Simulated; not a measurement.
# C₉H₂₀: single points with varied inputs

How do the results and run time of C₉H₂₀ respond when the settings are drawn wide?

Computed with an electronic-structure code, Gaussian basis. Level: the settings change from run to run.

### 1 The geometry

The structure was relaxed beforehand with PBE0-D4 in a triple-zeta def2 set.

SMILES `CCC(C)(C)C(C)(C)C`, 29 atoms, charge 0, spin multiplicity 1.

Atoms are counted from 1 here; the program's logs count them from 0.

Bond lengths: C1–C2 1.521 Å, C1–H10 1.093 Å, C1–H11 1.092 Å, C1–H12 1.093 Å, C2–C3 1.542 Å, C2–H13 1.094 Å, C2–H14 1.095 Å, C3–C4 1.530 Å, C3–C5 1.530 Å, C3–C6 1.575 Å, C4–H15 1.092 Å, C4–H16 1.092 Å, C4–H17 1.092 Å, C5–H18 1.092 Å, C5–H19 1.093 Å, C5–H20 1.091 Å, C6–C7 1.531 Å, C6–C8 1.531 Å and more. Angles: C2–C1–H10 110.1°, C2–C1–H11 112.1°, C2–C1–H12 112.4°, H10–C1–H11 107.3°, H10–C1–H12 107.1°, H11–C1–H12 107.7°, C1–C2–C3 116.2°, C1–C2–H13 108.4°, C1–C2–H14 108.0°, C3–C2–H13 108.4°, C3–C2–H14 109.3°, H13–C2–H14 106.0°, C2–C3–C4 109.5°, C2–C3–C5 108.5°, C2–C3–C6 109.9°, C4–C3–C5 107.8°, C4–C3–C6 110.5°, C5–C3–C6 110.5° and more.

### 2 revPBE/aug-pcseg-2

This run has density fitting with cc-pVTZ-jkfit.

Input file in.yaml:

```yaml
crystal:
  periodic: [false, false, false]
  atoms:
    - {symbol: C, position_ang: [-2.265113, -1.773237, -0.071814]}
    - {symbol: C, position_ang: [-0.817617, -1.360062, -0.292041]}
    - {symbol: C, position_ang: [-0.480946, 0.118225, -0.008539]}
    - {symbol: C, position_ang: [-1.093917, 0.534429, 1.330223]}
    - {symbol: C, position_ang: [-1.116326, 0.980160, -1.101623]}
    - {symbol: C, position_ang: [1.080620, 0.318584, 0.014897]}
    - {symbol: C, position_ang: [1.450741, 1.802920, -0.038461]}
    - {symbol: C, position_ang: [1.696738, -0.262643, 1.289716]}
    - {symbol: C, position_ang: [1.751769, -0.362942, -1.180190]}
    - {symbol: H, position_ang: [-2.409470, -2.811644, -0.379365]}
    - {symbol: H, position_ang: [-2.557246, -1.702321, 0.977717]}
    - {symbol: H, position_ang: [-2.963665, -1.166186, -0.652691]}
    - {symbol: H, position_ang: [-0.547584, -1.583804, -1.328190]}
    - {symbol: H, position_ang: [-0.184100, -2.000340, 0.329967]}
    - {symbol: H, position_ang: [-0.848465, -0.167050, 2.130462]}
    - {symbol: H, position_ang: [-0.754165, 1.525949, 1.636612]}
    - {symbol: H, position_ang: [-2.182242, 0.578914, 1.254411]}
    - {symbol: H, position_ang: [-2.178285, 0.746539, -1.202049]}
    - {symbol: H, position_ang: [-0.651985, 0.815158, -2.076739]}
    - {symbol: H, position_ang: [-1.044557, 2.044058, -0.868823]}
    - {symbol: H, position_ang: [0.951988, 2.383817, 0.740721]}
    - {symbol: H, position_ang: [2.527846, 1.916793, 0.110708]}
    - {symbol: H, position_ang: [1.206277, 2.250291, -1.003613]}
    - {symbol: H, position_ang: [1.399335, 0.298193, 2.177782]}
    - {symbol: H, position_ang: [2.787170, -0.216650, 1.224209]}
    - {symbol: H, position_ang: [1.424678, -1.309160, 1.444486]}
    - {symbol: H, position_ang: [2.811528, -0.095104, -1.206324]}
    - {symbol: H, position_ang: [1.692397, -1.450998, -1.119565]}
    - {symbol: H, position_ang: [1.314596, -0.051894, -2.131894]}
basis:
  gaussian: {orbitals: aug-pcseg-2, fitting: {mean_field: cc-pVTZ-jkfit}}
hamiltonian: {xc: {name: revPBE}}
output: {forces: true}
```

Launch:

```sh
> dft run in.yaml --threads 4 --pin off --events-out ev --progress --plain --max-ram 66560MiB --backend cuda --devices 0, --max-vram 37GiB
```

The log of the run, cut to the lines that bear on the results:

```text
Functional definition: revPBE
  name "revPBE"
  cite "Zhang & Yang, Phys. Rev. Lett. 80, 890 (1998) doi:10.1103/PhysRevLett.80.890"
  cite "Perdew, Burke & Ernzerhof, Phys. Rev. Lett. 77, 3865 (1996) doi:10.1103/PhysRevLett.77.3865"
[...]
1311 factors; integrals over basis functions are off by at most 7.8e-1 eV
[...]
mean field -9660.20051194 eV, -355.0058208947 hartree, gradient 3.5e-5 eV, S^2 0.000000; 0 other end points of the search recorded, 12 dependent functions left out
[...]
reference -9660.20063729 eV, -355.0058255014 hartree; 37, 37 occupied and 825, 825 virtual orbitals, 1311 factors
Total energy: -9660.20063729 eV, -355.0058255014 hartree
Atom 0 at    -2.265113    -1.773237    -0.071814 Å, force    -0.198058    -0.119817     0.013777 eV/Å
Atom 1 at    -0.817617    -1.360062    -0.292041 Å, force     0.048368    -0.190520    -0.062604 eV/Å
Atom 2 at    -0.480946     0.118225    -0.008539 Å, force    -0.040651     0.006225     0.001171 eV/Å
Atom 3 at    -1.093917     0.534429     1.330223 Å, force    -0.131077     0.089094     0.244094 eV/Å
Atom 4 at    -1.116326     0.980160    -1.101623 Å, force    -0.139136     0.159198    -0.200930 eV/Å
Atom 5 at     1.080620     0.318584     0.014897 Å, force     0.056304     0.010215     0.001813 eV/Å
Atom 6 at     1.450741     1.802920    -0.038461 Å, force     0.098551     0.272546    -0.006991 eV/Å
[...]
Atom 13 at    -0.184100    -2.000340     0.329967 Å, force     0.109384    -0.157937     0.109565 eV/Å
Atom 14 at    -0.848465    -0.167050     2.130462 Å, force     0.017146    -0.116066     0.188470 eV/Å
Atom 15 at    -0.754165     1.525949     1.636612 Å, force     0.032271     0.199080     0.094762 eV/Å
Atom 16 at    -2.182242     0.578914     1.254411 Å, force    -0.220256     0.031968     0.028233 eV/Å
Atom 17 at    -2.178285     0.746539    -1.202049 Å, force    -0.219996    -0.009787    -0.050714 eV/Å
Atom 18 at    -0.651985     0.815158    -2.076739 Å, force     0.057283    -0.008556    -0.217219 eV/Å
Atom 19 at    -1.044557     2.044058    -0.868823 Å, force    -0.020484     0.223458     0.011748 eV/Å
Atom 20 at     0.951988     2.383817     0.740721 Å, force    -0.070730     0.153189     0.147130 eV/Å
Atom 21 at     2.527846     1.916793     0.110708 Å, force     0.227062     0.065383     0.026069 eV/Å
Atom 22 at     1.206277     2.250291    -1.003613 Å, force    -0.019755     0.128479    -0.182270 eV/Å
Atom 23 at     1.399335     0.298193     2.177782 Å, force    -0.022382     0.090069     0.203668 eV/Å
Atom 24 at     2.787170    -0.216650     1.224209 Å, force     0.235933    -0.006355     0.023146 eV/Å
Atom 25 at     1.424678    -1.309160     1.444486 Å, force    -0.020113    -0.215869     0.064455 eV/Å
Atom 26 at     2.811528    -0.095104    -1.206324 Å, force     0.232056     0.033150    -0.036465 eV/Å
Atom 27 at     1.692397    -1.450998    -1.119565 Å, force     0.027143    -0.221538    -0.023039 eV/Å
Atom 28 at     1.314596    -0.051894    -2.131894 Å, force    -0.050076     0.042453    -0.214583 eV/Å
Dipole moment:     0.001346    -0.014531    -0.001492 e Å
```

Wall time 7 s (1 × H100 (card shared with other runs) with 4 threads of AMD EPYC 7R13, shared host).

Largest force 0.292 eV/Å, dipole 0.07 D.

### 3 BLYP/aug-cc-pVDZ

Options: multiplicity 3, coordinates scaled by 0.96, a point charge of -1.00 e beside it, D4 dispersion, high accuracy.

Input file in.yaml:

```yaml
crystal:
  periodic: [false, false, false]
  atoms:
    - {symbol: C, position_ang: [-2.174508, -1.702307, -0.068941]}
    - {symbol: C, position_ang: [-0.784912, -1.305659, -0.280359]}
    - {symbol: C, position_ang: [-0.461708, 0.113496, -0.008197]}
    - {symbol: C, position_ang: [-1.050161, 0.513052, 1.277014]}
    - {symbol: C, position_ang: [-1.071673, 0.940953, -1.057558]}
    - {symbol: C, position_ang: [1.037396, 0.305841, 0.014301]}
    - {symbol: C, position_ang: [1.392712, 1.730803, -0.036923]}
    - {symbol: C, position_ang: [1.628868, -0.252137, 1.238127]}
    - {symbol: C, position_ang: [1.681699, -0.348425, -1.132983]}
    - {symbol: H, position_ang: [-2.313091, -2.699178, -0.364190]}
    - {symbol: H, position_ang: [-2.454956, -1.634228, 0.938608]}
    - {symbol: H, position_ang: [-2.845119, -1.119538, -0.626583]}
    - {symbol: H, position_ang: [-0.525680, -1.520452, -1.275062]}
    - {symbol: H, position_ang: [-0.176736, -1.920326, 0.316768]}
    - {symbol: H, position_ang: [-0.814526, -0.160368, 2.045243]}
    - {symbol: H, position_ang: [-0.723998, 1.464911, 1.571148]}
    - {symbol: H, position_ang: [-2.094953, 0.555757, 1.204234]}
    - {symbol: H, position_ang: [-2.091154, 0.716677, -1.153968]}
    - {symbol: H, position_ang: [-0.625906, 0.782552, -1.993669]}
    - {symbol: H, position_ang: [-1.002774, 1.962296, -0.834071]}
    - {symbol: H, position_ang: [0.913909, 2.288464, 0.711092]}
    - {symbol: H, position_ang: [2.426732, 1.840121, 0.106280]}
    - {symbol: H, position_ang: [1.158026, 2.160279, -0.963469]}
    - {symbol: H, position_ang: [1.343362, 0.286266, 2.090671]}
    - {symbol: H, position_ang: [2.675683, -0.207984, 1.175241]}
    - {symbol: H, position_ang: [1.367691, -1.256794, 1.386706]}
    - {symbol: H, position_ang: [2.699067, -0.091300, -1.158071]}
    - {symbol: H, position_ang: [1.624701, -1.392958, -1.074783]}
    - {symbol: H, position_ang: [1.262012, -0.049819, -2.046618]}
basis:
  gaussian: {orbitals: aug-cc-pVDZ, point_charges: [{charge: -1.00, position_ang: [6.856, 0.063, 0.517]}]}
magnetization: {spin_polarized: true, initial_magnetization: 2}
hamiltonian: {xc: {name: BLYP}, dispersion: d4}
accuracy: high
```

Launched as before.

The log of the run, cut to the lines that bear on the results:

```text
Functional definition: BLYP
  name "BLYP"
  cite "Becke, Phys. Rev. A 38, 3098 (1988) doi:10.1103/PhysRevA.38.3098"
  cite "Lee, Yang & Parr, Phys. Rev. B 37, 785 (1988) doi:10.1103/PhysRevB.37.785"
[...]
7268 factors; integrals over basis functions are off by at most 3.4e-9 eV
[...]
mean field -9645.63183031 eV, -354.4704317199 hartree, gradient 5.8e-8 eV, S^2 2.000687; 8 other end points of the search recorded, 0 dependent functions left out
reference -9645.63187575 eV, -354.4704333896 hartree; 38, 36 occupied and 349, 351 virtual orbitals, 7268 factors
Total energy: -9647.47993743 eV, -354.5383484040 hartree
```

Run time: 50 s. Hardware: 1 × H100 (card shared with other runs) with 4 threads of AMD EPYC 7R13, shared host; peak host memory 1.9 GiB.

⟨S²⟩ 2.001.

### 4 RPBE/6-31++G**

This run has density fitting with cc-pVTZ-jkfit, a point charge of 1.00 e beside it, D3(BJ) with three-body dispersion.

Input file in.yaml:

```yaml
crystal:
  periodic: [false, false, false]
  atoms:
    - {symbol: C, position_ang: [-2.265113, -1.773237, -0.071814]}
    - {symbol: C, position_ang: [-0.817617, -1.360062, -0.292041]}
    - {symbol: C, position_ang: [-0.480946, 0.118225, -0.008539]}
    - {symbol: C, position_ang: [-1.093917, 0.534429, 1.330223]}
    - {symbol: C, position_ang: [-1.116326, 0.980160, -1.101623]}
    - {symbol: C, position_ang: [1.080620, 0.318584, 0.014897]}
    - {symbol: C, position_ang: [1.450741, 1.802920, -0.038461]}
    - {symbol: C, position_ang: [1.696738, -0.262643, 1.289716]}
    - {symbol: C, position_ang: [1.751769, -0.362942, -1.180190]}
    - {symbol: H, position_ang: [-2.409470, -2.811644, -0.379365]}
    - {symbol: H, position_ang: [-2.557246, -1.702321, 0.977717]}
    - {symbol: H, position_ang: [-2.963665, -1.166186, -0.652691]}
    - {symbol: H, position_ang: [-0.547584, -1.583804, -1.328190]}
    - {symbol: H, position_ang: [-0.184100, -2.000340, 0.329967]}
    - {symbol: H, position_ang: [-0.848465, -0.167050, 2.130462]}
    - {symbol: H, position_ang: [-0.754165, 1.525949, 1.636612]}
    - {symbol: H, position_ang: [-2.182242, 0.578914, 1.254411]}
    - {symbol: H, position_ang: [-2.178285, 0.746539, -1.202049]}
    - {symbol: H, position_ang: [-0.651985, 0.815158, -2.076739]}
    - {symbol: H, position_ang: [-1.044557, 2.044058, -0.868823]}
    - {symbol: H, position_ang: [0.951988, 2.383817, 0.740721]}
    - {symbol: H, position_ang: [2.527846, 1.916793, 0.110708]}
    - {symbol: H, position_ang: [1.206277, 2.250291, -1.003613]}
    - {symbol: H, position_ang: [1.399335, 0.298193, 2.177782]}
    - {symbol: H, position_ang: [2.787170, -0.216650, 1.224209]}
    - {symbol: H, position_ang: [1.424678, -1.309160, 1.444486]}
    - {symbol: H, position_ang: [2.811528, -0.095104, -1.206324]}
    - {symbol: H, position_ang: [1.692397, -1.450998, -1.119565]}
    - {symbol: H, position_ang: [1.314596, -0.051894, -2.131894]}
basis:
  gaussian: {orbitals: "6-31++G**", fitting: {mean_field: cc-pVTZ-jkfit}, point_charges: [{charge: 1.00, position_ang: [7.322, 0.293, -0.008]}]}
hamiltonian: {xc: {name: RPBE}, dispersion: d3bjatm}
```

Launched as before.

The log of the run:

```text
Functional definition: RPBE
  name "RPBE"
  cite "Hammer, Hansen & Nørskov, Phys. Rev. B 59, 7413 (1999) doi:10.1103/PhysRevB.59.7413"
  cite "Perdew, Burke & Ernzerhof, Phys. Rev. Lett. 77, 3865 (1996) doi:10.1103/PhysRevLett.77.3865"
  parameter kappa = 0.804
  parameter beta = 0.06672455060314922
  exchange = rpbe_x(kappa = kappa, mu = beta*pi^2/3)
  correlation = pbe_c(beta = beta)
1311 factors; integrals over basis functions are off by at most 1.1e-1 eV
mean field evaluation 1: about -9621.5999 eV, gradient 1.2e2 eV
mean field evaluation 2: about -9252.5442 eV, gradient 3.5e2 eV
mean field evaluation 4: about -9660.2804 eV, gradient 2.1e1 eV
mean field evaluation 8: about -9661.2565 eV, gradient 5.4e-1 eV
mean field evaluation 16: about -9661.2641 eV, gradient 2.9e-4 eV
mean field -9661.26414820 eV, -355.0449088062 hartree, gradient 3.7e-5 eV, S^2 0.000000; 0 other end points of the search recorded, 0 dependent functions left out
reference -9661.26425001 eV, -355.0449125478 hartree; 37, 37 occupied and 254, 254 virtual orbitals, 1311 factors
Total energy: -9664.58213662 eV, -355.1668426319 hartree
```

It took 2.9 s on 1 × H100 (card shared with other runs) with 4 threads of AMD EPYC 7R13, shared host.

### 5 rPW86-PBE/ANO-RCC-VTZP

Options: D3(BJ) with three-body dispersion, high accuracy, the search for lower states set to full.

in.yaml: that of step 4 with these lines changed.

```diff
@@ -33,3 +33,5 @@
 basis:
-  gaussian: {orbitals: "6-31++G**", fitting: {mean_field: cc-pVTZ-jkfit}, point_charges: [{charge: 1.00, position_ang: [7.322, 0.293, -0.008]}]}
-hamiltonian: {xc: {name: RPBE}, dispersion: d3bjatm}
+  gaussian: {orbitals: ANO-RCC-VTZP}
+hamiltonian: {xc: {name: rPW86-PBE}, dispersion: d3bjatm}
+accuracy: high
+scf: {lower_state_search: full}
```

The command is unchanged.

The log of the run:

```text
Functional definition: rPW86-PBE
  name "rPW86-PBE"
  cite "Murray, Lee & Langreth, J. Chem. Theory Comput. 5, 2754 (2009) doi:10.1021/ct900365q"
  cite "Perdew, Burke & Ernzerhof, Phys. Rev. Lett. 77, 3865 (1996) doi:10.1103/PhysRevLett.77.3865"
  parent pbe
  exchange = rpw86_x
  correlation = pbe_c
10571 factors; integrals over basis functions are off by at most 3.0e-9 eV
mean field evaluation 1: about -9652.3900 eV, gradient 1.3e2 eV
mean field evaluation 2: about -9652.3956 eV, gradient 1.3e2 eV
mean field evaluation 4: about -9681.0203 eV, gradient 6.8e1 eV
mean field evaluation 8: about -9690.6135 eV, gradient 4.8e-1 eV
mean field evaluation 16: about -9690.6123 eV, gradient 1.2e-3 eV
mean field -9690.61232737 eV, -356.1234344979 hartree, gradient 4.5e-8 eV, S^2 0.000000; 0 other end points of the search recorded, 0 dependent functions left out
reference -9690.61235356 eV, -356.1234354604 hartree; 37, 37 occupied and 513, 513 virtual orbitals, 10571 factors
Total energy: -9691.47114186 eV, -356.1549953483 hartree
Relativity: scalar
```

It took 68 s on 1 × H100 (card shared with other runs) with 4 threads of AMD EPYC 7R13, shared host; peak host memory 3.1 GiB.

### 6 wPBEh/def2-SVPD

Options: atoms shaken by 0.08 Å, a point charge of -1.00 e beside it, high accuracy, the search for lower states set to light.

Input file in.yaml:

```yaml
crystal:
  periodic: [false, false, false]
  atoms:
    - {symbol: C, position_ang: [-2.152770, -1.836786, -0.004108]}
    - {symbol: C, position_ang: [-0.758977, -1.297090, -0.313570]}
    - {symbol: C, position_ang: [-0.434507, 0.222204, 0.141168]}
    - {symbol: C, position_ang: [-0.977179, 0.528892, 1.271538]}
    - {symbol: C, position_ang: [-1.074265, 1.110892, -1.067187]}
    - {symbol: C, position_ang: [1.095833, 0.255905, -0.017167]}
    - {symbol: C, position_ang: [1.449999, 1.739523, -0.037129]}
    - {symbol: C, position_ang: [1.550975, -0.297530, 1.291081]}
    - {symbol: C, position_ang: [1.827801, -0.380748, -1.242411]}
    - {symbol: H, position_ang: [-2.392582, -2.907038, -0.438410]}
    - {symbol: H, position_ang: [-2.609412, -1.603227, 0.942354]}
    - {symbol: H, position_ang: [-2.993563, -1.098853, -0.669754]}
    - {symbol: H, position_ang: [-0.454235, -1.577438, -1.432058]}
    - {symbol: H, position_ang: [-0.088354, -2.073899, 0.317028]}
    - {symbol: H, position_ang: [-0.856398, -0.256899, 2.030264]}
    - {symbol: H, position_ang: [-0.749841, 1.414914, 1.709342]}
    - {symbol: H, position_ang: [-2.188729, 0.718362, 1.135489]}
    - {symbol: H, position_ang: [-2.064761, 0.600614, -1.184986]}
    - {symbol: H, position_ang: [-0.531519, 0.787635, -2.188040]}
    - {symbol: H, position_ang: [-1.138907, 2.022312, -0.679837]}
    - {symbol: H, position_ang: [0.986995, 2.345018, 0.615035]}
    - {symbol: H, position_ang: [2.401101, 1.977151, 0.264337]}
    - {symbol: H, position_ang: [1.218462, 2.199506, -0.987635]}
    - {symbol: H, position_ang: [1.498193, 0.337037, 2.264679]}
    - {symbol: H, position_ang: [2.835458, -0.358914, 1.356347]}
    - {symbol: H, position_ang: [1.522342, -1.418367, 1.633683]}
    - {symbol: H, position_ang: [2.850152, -0.072000, -1.212115]}
    - {symbol: H, position_ang: [1.745263, -1.450507, -1.074846]}
    - {symbol: H, position_ang: [1.460775, -0.029877, -2.193525]}
basis:
  gaussian: {orbitals: def2-SVPD, point_charges: [{charge: -1.00, position_ang: [6.290, 0.619, -0.906]}]}
hamiltonian: {xc: {name: wPBEh}}
accuracy: high
scf: {lower_state_search: light}
output: {forces: true}
```

Same command.

The log of the run, cut to the lines that bear on the results:

```text
Functional definition: wPBEh
  name "wPBEh"
  cite "Heyd, Scuseria & Ernzerhof, J. Chem. Phys. 118, 8207 (2003) doi:10.1063/1.1564060"
  cite "Krukau, Vydrov, Izmaylov & Scuseria, J. Chem. Phys. 125, 224106 (2006) doi:10.1063/1.2404663"
  cite "Heyd & Scuseria, J. Chem. Phys. 120, 7274 (2004) doi:10.1063/1.1668634"
  cite "Ernzerhof & Perdew, J. Chem. Phys. 109, 3313 (1998) doi:10.1063/1.476928"
  cite "Perdew, Burke & Ernzerhof, Phys. Rev. Lett. 77, 3865 (1996) doi:10.1103/PhysRevLett.77.3865"
  parent pbe
[...]
6956 factors; integrals over basis functions are off by at most 5.9e-9 eV
208 factors; integrals over basis functions are off by at most 1.2e-9 eV
[...]
mean field -9637.14303634 eV, -354.1584742954 hartree, gradient 3.7e-8 eV, S^2 0.000000; 0 other end points of the search recorded, 0 dependent functions left out
[...]
Atom 19 at    -1.138907     2.022312    -0.679837 Å, force    -0.237158     4.787446     0.666339 eV/Å
Atom 20 at     0.986995     2.345018     0.615035 Å, force    -2.924980     1.973215     3.039449 eV/Å
Atom 21 at     2.401101     1.977151     0.264337 Å, force     3.347351    -0.014647     0.037456 eV/Å
Atom 22 at     1.218462     2.199506    -0.987635 Å, force     0.305624    -0.001333    -0.733529 eV/Å
Atom 23 at     1.498193     0.337037     2.264679 Å, force    -0.780808    -0.747057    -1.728876 eV/Å
Atom 24 at     2.835458    -0.358914     1.356347 Å, force    -3.044404     0.548339    -0.773594 eV/Å
Atom 25 at     1.522342    -1.418367     1.633683 Å, force    -1.118120     1.761686    -1.016786 eV/Å
Atom 26 at     2.850152    -0.072000    -1.212115 Å, force     1.113564     0.113849     0.287614 eV/Å
Atom 27 at     1.745263    -1.450507    -1.074846 Å, force     0.262531    -0.472696    -0.701999 eV/Å
Atom 28 at     1.460775    -0.029877    -2.193525 Å, force    -0.601435    -0.102713    -0.539874 eV/Å
Dipole moment:     0.530123     0.092279     0.020900 e Å
```

It took 14 s on 1 × H100 (card shared with other runs) with 4 threads of AMD EPYC 7R13, shared host.

Largest force 15.321 eV/Å, dipole 2.59 D.

(Part 1 of 2 ends here.)
